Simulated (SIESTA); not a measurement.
The system is CaCuF4.

```
Cu Ca F
1.0
    -2.68850    2.68850    5.16000
     2.68850   -2.68850    5.16000
     2.68850    2.68850   -5.16000
Cu Ca F
2 2 8
Direct
  0.00000 0.50000 0.50000
  0.50000 0.00000 0.50000
  0.75000 0.75000 0.00000
  0.25000 0.25000 0.00000
  0.54760 0.04760 0.85140
  0.04760 0.19620 0.50000
  0.19620 0.69620 0.14860
  0.69620 0.54760 0.50000
  0.95240 0.80380 0.50000
  0.45240 0.95240 0.14860
  0.30380 0.45240 0.50000
  0.80380 0.30380 0.85140
```

```yaml
Program: SIESTA 5.4.2
Task: single point
Functional: PBEsol
Potentials_or_basis: PseudoDojo 0.4 standard (PBEsol files)
Basis: DZP (energy shift 0.003 Ry; two zetas on semicore shells; d shell added on Ca)
Grid_cutoff: 800 Ry
Energy_shift: 0.003 Ry
k_mesh: 7 × 7 × 7
Occupations: fermi-dirac, width 0.05 eV
Spin: no spin polarisation
```

On this cell: pressure 1.3 GPa; largest force 0.505 eV/Å; band gap on the k mesh none (metal or under the smearing width).

The same run follows on a disturbed copy (atoms moved at random, drawn with an rms of 0.05 Å):

```
Cu Ca F
1.0
    -2.68850    2.68850    5.16000
     2.68850   -2.68850    5.16000
     2.68850    2.68850   -5.16000
Cu Ca F
2 2 8
Direct
  0.00120 0.50432 0.50936
  0.50284 0.00512 0.50877
  0.74502 0.75765 0.99654
  0.25057 0.25228 0.00779
  0.53154 0.05074 0.84125
  0.04878 0.20434 0.50564
  0.19555 0.69034 0.14442
  0.70388 0.54862 0.51070
  0.95908 0.81185 0.51461
  0.44737 0.95619 0.14059
  0.31276 0.45233 0.50753
  0.80031 0.29229 0.83960
```

Task: What does the disturbed cell give?

Result: The energy (extrapolated to zero smearing) moves by +12.5 meV/atom; pressure 1.9 GPa; largest force 1.591 eV/Å; band gap on the k mesh none (metal or under the smearing width).

Forces on the atoms (eV/Å):
```
Cu  -0.084  0.240  0.962
Cu  -1.094 -1.155  0.021
Ca   0.048  0.397 -0.190
Ca   0.042 -0.178  0.117
F    0.424  0.724 -0.610
F   -0.603  0.361 -0.634
F    0.103 -0.124 -0.043
F    0.445 -0.624 -0.535
F   -0.060 -0.454  0.222
F   -0.090  0.252 -0.165
F   -0.015 -0.057  0.006
F    0.882  0.617  0.849
```

Stress tensor (GPa, compression positive):
```
 1.86 -0.02  0.19
-0.02  1.74  0.18
 0.19  0.18  2.06
```

Caveats: short orbitals over semicore shells can move pressures by several GPa; the basis of atomic orbitals isn't converged, which shifts pressures, moduli and gaps; the run has no spin polarisation; semilocal functionals often make such compounds metallic where correlation or magnetic order opens a gap, which also shifts bond lengths.

Of two timed runs behind this (PBEsol single point; inputs of 12 atoms), the shorter took 4.4 min of wall time and the longer 4.8 min, on one thread of Intel Xeon Platinum 8375C (Ice Lake). Launch command of the longer: `siesta CaCuF4.fdf > CaCuF4.out 2>&1`. The hosts were shared with other jobs, which can slow a run.
